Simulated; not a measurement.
**W⁴⁶⁺ in [Ar] 3d10: an all-electron calculation**

Aim: the levels, the sizes of the orbitals and the parts of the energy of the tungsten ion W46+.

The numbers are computed with a radial shooting solver on a logarithmic mesh, Libxc functionals (Dirac Kohn-Sham, LDA (Slater exchange, Perdew-Zunger correlation), spin-unpolarised, spherical densities, finite nucleus), except any that are marked as measured or tabulated.

## Step 1: What is computed

* element: tungsten (Z = 74)
* charge: +46
* electrons: 28
* configuration: [Ar] 3d10
* nuclear rms radius: 5.3658 fm

Outer shells as boxes (Hund's rule):

W⁴⁶⁺
```
[Ar] core
3d [↑↓][↑↓][↑↓][↑↓][↑↓]
```

## Step 2: The calculation

Input:

```text
Z 74
configuration [Ar] 3d10
relativity Dirac
functional lda,pz
spin unpolarised
j_filling average
nucleus finite rms 5.3658 fm
c 137.035999084
```

Q: Predict the outcome of this run.

As calculated:

```
                        quantity                    value
                    total energy      -14666.7368 hartree
exchange-correlation share of it                   1.55 %
                            −T/E                   1.1354
          highest occupied level        3d5/2, -3987.8 eV
    most extended occupied level  3p3/2, <r> = 0.200 bohr
 radius at density 0.001 e/bohr³               0.655 bohr
    maxima of the radial density                        3
         ionisation energy, NIST           4057 (exp.) eV
```

The radial density shows 3 maxima for 3 occupied principal shells. Relativity lifts −T/E to 1.135. Minus the highest eigenvalue, 3987.8 eV, is 98 % of the tabulated ionisation energy (4057 eV). 

**Sources of the measured values.**

From NIST: ionisation energy of W⁴⁶⁺ 4057 ± 3 eV.

Timing: the run behind this took 0.09 s of wall time on one thread (processor not recorded).
